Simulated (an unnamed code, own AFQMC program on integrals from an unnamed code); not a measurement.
# RuO (triplet): quantum Monte Carlo beside coupled cluster, def2-TZVP

How near does AFQMC come to the top of the ladder for RuO (triplet)?

The runs use the unnamed code, Gaussian basis, and an in-house AFQMC program on its integrals; all values are calculated; def2-TZVP, frozen cores.

The runs, in order: PBE (unrestricted); r2SCAN (unrestricted); CCSD(T) on UHF; PBE0 (unrestricted); B3LYP (unrestricted); wB97M-V (unrestricted); CCSDT(Q) on UHF; B2PLYP (unrestricted); CCSD(T) on UHF; CCSD(T) on UHF; Phaseless AFQMC, CISD trial on UHF; Free-projection AFQMC, CISD trial on UHF.

1 further run of the same task is left out (it didn't finish).

**1. What is computed**

The geometry is a PBE0/def2-TZVP stationary point (not a proven minimum). No spin-orbit coupling is included. Elements past krypton take def2 core potentials.

2 atoms, charge 0, spin multiplicity 3.

Atoms are counted from 1 here; the program's logs count them from 0.

Bond lengths: Ru1–O2 1.666 Å.

**2. PBE (unrestricted)**

Contents of in.yaml:

```yaml
crystal:
  periodic: [false, false, false]
  atoms:
    - {symbol: Ru, position_ang: [0.000000, 0.000000, 0.000000]}
    - {symbol: O, position_ang: [0.000000, 0.000000, 1.666400]}
basis:
  gaussian: {orbitals: def2-TZVP}
magnetization: {spin_polarized: true, initial_magnetization: 2}
hamiltonian: {xc: {name: PBE}}
output: {orbitals: {seedname: orbitals}}
```

Run with:

```sh
dft run in.yaml --threads 1 --pin off --events-out ev --progress --plain --max-ram 5632MiB --backend cpu
```

The log of the run:

```text
Functional definition: PBE
  name "PBE"
  cite "Perdew, Burke & Ernzerhof, Phys. Rev. Lett. 77, 3865 (1996) doi:10.1103/PhysRevLett.77.3865"
  parent pbe
  parameter kappa = 0.804
  parameter beta = 0.06672455060314922
  exchange = pbe_x(kappa = kappa, mu = beta*pi^2/3)
  correlation = pbe_c(beta = beta)
505 factors; their error is unknown
mean field evaluation 1: about -4618.4910 eV, gradient 4.6e1 eV
mean field evaluation 2: about -4483.2744 eV, gradient 1.5e2 eV
mean field evaluation 4: about -4625.0580 eV, gradient 1.6e1 eV
mean field evaluation 8: about -4626.3066 eV, gradient 2.9e0 eV
mean field evaluation 16: about -4626.3818 eV, gradient 8.9e-2 eV
mean field evaluation 32: about -4626.5619 eV, gradient 8.4e-6 eV
mean field evaluation 64: about -4506.5828 eV, gradient 1.6e2 eV
mean field evaluation 96: about -4626.3777 eV, gradient 3.6e-3 eV
mean field evaluation 128: about -4626.3330 eV, gradient 3.0e0 eV
mean field evaluation 160: about -4626.3777 eV, gradient 5.2e-2 eV
mean field evaluation 192: about -4626.4375 eV, gradient 1.0e0 eV
mean field evaluation 224: about -4625.9222 eV, gradient 7.4e0 eV
mean field evaluation 256: about -4625.8480 eV, gradient 1.8e0 eV
mean field evaluation 288: about -4626.4033 eV, gradient 1.3e0 eV
mean field -4626.56189853 eV, -170.0230137746 hartree, gradient 8.9e-6 eV, S^2 2.653240; 21 other end points of the search recorded, 0 dependent functions left out
reference -4626.56193964 eV, -170.0230152854 hartree; 13, 11 occupied and 58, 60 virtual orbitals, 505 factors
Total energy: -4626.56193964 eV, -170.0230152854 hartree
```

Wall time 16 s (1 thread of AMD EPYC 7R13 (Zen 3), shared host); peak memory 0.73 GiB.

From the report: ⟨S²⟩ of the determinant 2.653 (pure triplet: 2.00). The determinant is far from a pure spin state, so its energy mixes those of several spin states (harmless only where they are near-degenerate, as at dissociation).

**3. r2SCAN (unrestricted)**

in.yaml, as its differences from that of step 2:

```diff
@@ -8,3 +8,2 @@
 magnetization: {spin_polarized: true, initial_magnetization: 2}
-hamiltonian: {xc: {name: PBE}}
-output: {orbitals: {seedname: orbitals}}
+hamiltonian: {xc: {name: r2SCAN}}
```

The command is unchanged.

The log of the run (excerpt; [...] marks lines left out):

```text
Functional definition: r2SCAN
  name "r2SCAN"
  cite "Furness, Kaplan, Ning, Perdew & Sun, J. Phys. Chem. Lett. 11, 8208 (2020) doi:10.1021/acs.jpclett.0c02405"
  cite "Furness, Kaplan, Ning, Perdew & Sun, J. Phys. Chem. Lett. 11, 9248 (2020) doi:10.1021/acs.jpclett.0c03077"
  parent r2scan
[...]
505 factors; their error is unknown
[...]
mean field -4627.80324258 eV, -170.0686323270 hartree, gradient 2.7e-6 eV, S^2 2.813102; 21 other end points of the search recorded, 0 dependent functions left out
reference -4627.80326486 eV, -170.0686331460 hartree; 13, 11 occupied and 58, 60 virtual orbitals, 505 factors
Total energy: -4627.80326486 eV, -170.0686331460 hartree
```

Wall time 32 s (1 thread of AMD EPYC 7R13 (Zen 3), shared host); peak memory 0.73 GiB.

From the report: ⟨S²⟩ of the determinant 2.813 (pure triplet: 2.00). The determinant is far from a pure spin state, so its energy mixes those of several spin states (harmless only where they are near-degenerate, as at dissociation).

**4. CCSD(T) on UHF**

in.yaml, as its differences from that of step 3:

```diff
@@ -8,2 +8,2 @@
 magnetization: {spin_polarized: true, initial_magnetization: 2}
-hamiltonian: {xc: {name: r2SCAN}}
+correlation: {method: ccsd_t, electrons: outside_noble_gas, hamiltonian_folder: ham}
```

Run with:

```sh
dft run in.yaml --threads 1 --pin off --events-out ev --progress --plain --max-ram 16896MiB --backend cuda --devices 0, --max-vram 18GiB
```

The log of the run (excerpt; [...] marks lines left out):

```text
Functional definition: HF
  name "HF"
  cite "Fock, Z. Phys. 61, 126 (1930) doi:10.1007/BF01340294"
  parent pbe
[...]
580 factors; integrals over basis functions are off by at most 4.9e-4 eV
[...]
mean field -4596.73617981 eV, -168.9269388283 hartree, gradient 1.4e-6 eV, S^2 3.084225; 48 other end points of the search recorded, 0 dependent functions left out
determinant -4596.73617981 eV, -168.9269388283 hartree, with singles and doubles -4608.32213665 eV, -169.3527148891 hartree
determinant -4596.66427867 eV, -168.9242965103 hartree, with singles and doubles -4608.33815914 eV, -169.3533037047 hartree
determinant -4596.55284928 eV, -168.9202015556 hartree, with singles and doubles -4608.49493313 eV, -169.3590650424 hartree
determinant -4596.47923339 eV, -168.9174962216 hartree, with singles and doubles -4607.92758485 eV, -169.3382153779 hartree
[...]
determinant -4595.88373346 eV, -168.8956120027 hartree, with singles and doubles -4608.22345765 eV, -169.3490885027 hartree
determinant -4595.81664728 eV, -168.8931466310 hartree, with singles and doubles -4608.17137018 eV, -169.3471743232 hartree
determinant -4595.32422878 eV, -168.8750505851 hartree, with singles and doubles -4608.17879572 eV, -169.3474472068 hartree
5 core orbitals not correlated: weight in the atoms' cores, before any rotation towards them, 0.988 or more for the frozen orbitals, at most 0.009 for the correlated occupied ones
reference -4596.55284928 eV, -168.9202015556 hartree; 8, 6 occupied and 58, 60 virtual orbitals, 580 factors
second order -11.18209082 eV of doubles, -0.00000000 eV of singles
cycle   1  -11.99919456 eV  change    1.1e-6 eV  update   4.6e-6
perturbative correction -0.71638884 eV, -0.0263268042 hartree
WARN: the results are in doubt because among natural orbitals full CI differs from the method by +0.905 eV
Total energy: -4609.26843267 eV, -169.3874906264 hartree
In doubt: among natural orbitals full CI differs from the method by +0.905 eV
```

Run time: 65 s. Hardware: 1 × NVIDIA H100 80GB HBM3 with 1 thread of AMD EPYC 7R13 (Zen 3), shared host; peak host memory 0.85 GiB.

From the report: ⟨S²⟩ of the determinant 3.278 (pure triplet: 2.00); correlation -12.7156 eV; T1 0.082; largest double amplitude 0.16. The determinant is far from a pure spin state, so its energy mixes those of several spin states (harmless only where they are near-degenerate, as at dissociation). The program marks this result as in doubt; its last lines say why.

This run also writes the integrals to the folder ham.

**5. PBE0 (unrestricted)**

in.yaml, as its differences from that of step 4:

```diff
@@ -8,2 +8,3 @@
 magnetization: {spin_polarized: true, initial_magnetization: 2}
-correlation: {method: ccsd_t, electrons: outside_noble_gas, hamiltonian_folder: ham}
+hamiltonian: {xc: {name: PBE0}}
+output: {orbitals: {seedname: orbitals}}
```

Run with:

```sh
dft run in.yaml --threads 1 --pin off --events-out ev --progress --plain --max-ram 5632MiB --backend cpu
```

The log of the run (excerpt; [...] marks lines left out):

```text
Functional definition: PBE0
  name "PBE0"
  cite "Adamo & Barone, J. Chem. Phys. 110, 6158 (1999) doi:10.1063/1.478522"
  cite "Perdew, Burke & Ernzerhof, Phys. Rev. Lett. 77, 3865 (1996) doi:10.1103/PhysRevLett.77.3865"
  parent pbe
[...]
529 factors; their error is unknown
[...]
mean field -4624.89224195 eV, -169.9616550272 hartree, gradient 7.1e-6 eV, S^2 2.743097; 20 other end points of the search recorded, 0 dependent functions left out
reference -4624.89227404 eV, -169.9616562063 hartree; 13, 11 occupied and 58, 60 virtual orbitals, 529 factors
Total energy: -4624.89227404 eV, -169.9616562063 hartree
```

Run time: 21 s. Hardware: 1 thread of AMD EPYC 7R13 (Zen 3), shared host; peak memory 0.73 GiB.

From the report: ⟨S²⟩ of the determinant 2.743 (pure triplet: 2.00). The determinant is far from a pure spin state, so its energy mixes those of several spin states (harmless only where they are near-degenerate, as at dissociation).

**6. B3LYP (unrestricted)**

in.yaml, as its differences from that of step 5:

```diff
@@ -8,3 +8,2 @@
 magnetization: {spin_polarized: true, initial_magnetization: 2}
-hamiltonian: {xc: {name: PBE0}}
-output: {orbitals: {seedname: orbitals}}
+hamiltonian: {xc: {name: B3LYP}}
```

Same command.

The log of the run (excerpt; [...] marks lines left out):

```text
Functional definition: B3LYP
  name "B3LYP"
  cite "Stephens, Devlin, Chabalowski & Frisch, J. Phys. Chem. 98, 11623 (1994) doi:10.1021/j100096a001"
  cite "Becke, Phys. Rev. A 38, 3098 (1988) doi:10.1103/PhysRevA.38.3098"
  cite "Lee, Yang & Parr, Phys. Rev. B 37, 785 (1988) doi:10.1103/PhysRevB.37.785"
  cite "Vosko, Wilk & Nusair, Can. J. Phys. 58, 1200 (1980) doi:10.1139/p80-159"
[...]
529 factors; their error is unknown
[...]
mean field -4628.41637575 eV, -170.0911645554 hartree, gradient 3.6e-6 eV, S^2 2.691915; 19 other end points of the search recorded, 0 dependent functions left out
reference -4628.41656377 eV, -170.0911714653 hartree; 13, 11 occupied and 58, 60 virtual orbitals, 529 factors
Total energy: -4628.41656377 eV, -170.0911714653 hartree
```

Run time: 22 s. Hardware: 1 thread of AMD EPYC 7R13 (Zen 3), shared host; peak memory 0.73 GiB.

From the report: ⟨S²⟩ of the determinant 2.692 (pure triplet: 2.00). The determinant is far from a pure spin state, so its energy mixes those of several spin states (harmless only where they are near-degenerate, as at dissociation).

**7. wB97M-V (unrestricted)**

in.yaml, as its differences from that of step 6:

```diff
@@ -8,2 +8,3 @@
 magnetization: {spin_polarized: true, initial_magnetization: 2}
-hamiltonian: {xc: {name: B3LYP}}
+hamiltonian: {xc: {name: wB97M-V}}
+output: {orbitals: {seedname: orbitals}}
```

Same command.

The log of the run (excerpt; [...] marks lines left out):

```text
Functional definition: wB97M-V
  name "wB97M-V"
  cite "Mardirossian & Head-Gordon, J. Chem. Phys. 144, 214110 (2016) doi:10.1063/1.4952647"
  cite "Becke, J. Chem. Phys. 107, 8554 (1997) doi:10.1063/1.475007"
  cite "Vydrov & Van Voorhis, J. Chem. Phys. 133, 244103 (2010) doi:10.1063/1.3521275"
  # Of w^i u^j: cxij and so on, Table III.
[...]
  gx(w, u) = 1 - cx + cx01*u + cx10*w
  gss(w, u) = css00 + css04*u^4 + css10*w + css20*w^2 + css43*w^4*u^3
  gos(w, u) = cos00 + cos10*w + (cos20 + cos21*u)*w^2 + (cos60 + cos61*u)*w^6
[...]
      + integral(e_c_pw_mod_opposite_spin*gos(b97_w_opposite, b97_u_opposite)) + vv10(b, c)
516 factors; their error is unknown
107 factors; integrals over basis functions are off by at most 2.4e-5 eV
[...]
mean field -4624.25184639 eV, -169.9381209242 hartree, gradient 8.5e-6 eV, S^2 2.606237; 21 other end points of the search recorded, 0 dependent functions left out
reference -4624.25189250 eV, -169.9381226190 hartree; 13, 11 occupied and 58, 60 virtual orbitals, 516 factors
Total energy: -4624.25189250 eV, -169.9381226190 hartree
```

It took 80 s on 1 thread of AMD EPYC 7R13 (Zen 3), shared host; peak memory 0.73 GiB.

From the report: ⟨S²⟩ of the determinant 2.606 (pure triplet: 2.00). The determinant is far from a pure spin state, so its energy mixes those of several spin states (harmless only where they are near-degenerate, as at dissociation).

**8. CCSDT(Q) on UHF**

in.yaml, as its differences from that of step 7:

```diff
@@ -8,3 +8,2 @@
 magnetization: {spin_polarized: true, initial_magnetization: 2}
-hamiltonian: {xc: {name: wB97M-V}}
-output: {orbitals: {seedname: orbitals}}
+correlation: {method: ccsdt_q, electrons: outside_noble_gas}
```

Run with:

```sh
dft run in.yaml --threads 1 --pin off --events-out ev --progress --plain --max-ram 16896MiB --backend cuda --devices 0, --max-vram 18GiB
```

The log of the run (excerpt; [...] marks lines left out):

```text
Functional definition: HF
  name "HF"
  cite "Fock, Z. Phys. 61, 126 (1930) doi:10.1007/BF01340294"
  parent pbe
[...]
999 factors; integrals over basis functions are off by at most 1.9e-7 eV
[...]
mean field -4596.73623970 eV, -168.9269410293 hartree, gradient 1.9e-6 eV, S^2 3.084224; 46 other end points of the search recorded, 0 dependent functions left out
determinant -4596.73623970 eV, -168.9269410293 hartree, with singles and doubles -4608.32140163 eV, -169.3526878773 hartree
determinant -4596.66433921 eV, -168.9242987348 hartree, with singles and doubles -4608.33710398 eV, -169.3532649280 hartree
determinant -4596.55291806 eV, -168.9202040833 hartree, with singles and doubles -4608.49482611 eV, -169.3590611095 hartree
determinant -4596.47928674 eV, -168.9174981821 hartree, with singles and doubles -4607.92647487 eV, -169.3381745867 hartree
[...]
determinant -4595.81671045 eV, -168.8931489525 hartree, with singles and doubles -4608.17142784 eV, -169.3471764425 hartree
determinant -4595.32430215 eV, -168.8750532813 hartree, with singles and doubles -4608.17886158 eV, -169.3474496273 hartree
5 core orbitals not correlated: weight in the atoms' cores, before any rotation towards them, 0.988 or more for the frozen orbitals, at most 0.009 for the correlated occupied ones
reference -4596.55291806 eV, -168.9202040833 hartree; 8, 6 occupied and 58, 60 virtual orbitals, 999 factors
second order -11.18209127 eV of doubles, -0.00000000 eV of singles
cycle   1  -10.68663864 eV  change    5.0e-1 eV  update   1.8e-1
[...]
cycle  54  -13.10826170 eV  change    6.5e-8 eV  update   1.1e-7
perturbative correction -0.48034717 eV, -0.0176524329 hartree
WARN: the results are in doubt because among natural orbitals full CI differs from the method by +1.469 eV
Total energy: -4610.14152693 eV, -169.4195762485 hartree
In doubt: among natural orbitals full CI differs from the method by +1.469 eV
```

Wall time 2 min (1 × NVIDIA H100 80GB HBM3 with 1 thread of AMD EPYC 7R13 (Zen 3), shared host); peak host memory 0.91 GiB.

From the report: ⟨S²⟩ of the determinant 3.278 (pure triplet: 2.00); correlation -13.5886 eV; T1 0.091; largest double amplitude 0.58. The determinant is far from a pure spin state, so its energy mixes those of several spin states (harmless only where they are near-degenerate, as at dissociation). The program marks this result as in doubt; its last lines say why.

(Part 1 of 2 ends here.)
